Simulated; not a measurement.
Here is a calculation.

File input.yaml:

```yaml
crystal:
  lattice:
    - [4.091581, 0.0, 0.0]
    - [0.0, 4.091581, 0.0]
    - [0.0, 0.0, 5.794427]
  atoms:
    - { symbol: Pb, position: [0.5, 0.5, 0.5] }
    - { symbol: Cd, position: [0.0, 0.0, 0.0] }
    - { symbol: S, position: [0.5, 0.5, 0.0] }
    - { symbol: S, position: [0.0, 0.0, 0.5] }
hamiltonian:
  xc: { exchange: r2scan, correlation: r2scan, exx: { coeff: 0.5 } }
  pseudopotentials: { kind: paw }
kpoints:
  mp_grid: { grid: [4, 4, 3] }
scf:
  occupations: { method: fermi_dirac, width: 0.05 }
output:
  forces: true
  stress: true
  eigenvalues: true
```

Potentials or basis: built-in PAW.

Run with:

```bash
$ dft run input.yaml --threads 2 --pin off --max-ram 5632MiB --backend cpu --events-out ev --progress --plain --runs-dir out
```

Q: Estimate the pressure.

A: -3.0 GPa.

Q: What does it give for the band gap on the k mesh?

A: 1.37 eV, indirect (least direct gap 3.36 eV).

Stress tensor (GPa, compression positive):
```
-2.38  0.00  0.00
 0.00 -2.38  0.00
 0.00  0.00 -4.25
```

Caveat: odd divisions of the mesh miss points on the zone boundary, where band edges often lie, so the gap on the mesh can be too wide; spin-orbit coupling is left out, which as a rule narrows the gap of such compounds by several tenths of an eV; the PAW data sets come from PBE, with cores solved anew for the run's functional, which leaves a small shift of forces and pressure; the thresholds are loose for stress. A k mesh can miss the band edges.

Cost: the run behind this (4 atoms in its input) took 36 s (wall time) on 2 threads of AMD EPYC 9R45 (Zen 5), with a peak memory of 2.1 GiB. The host was shared, so the time is rough. The program was a development build.
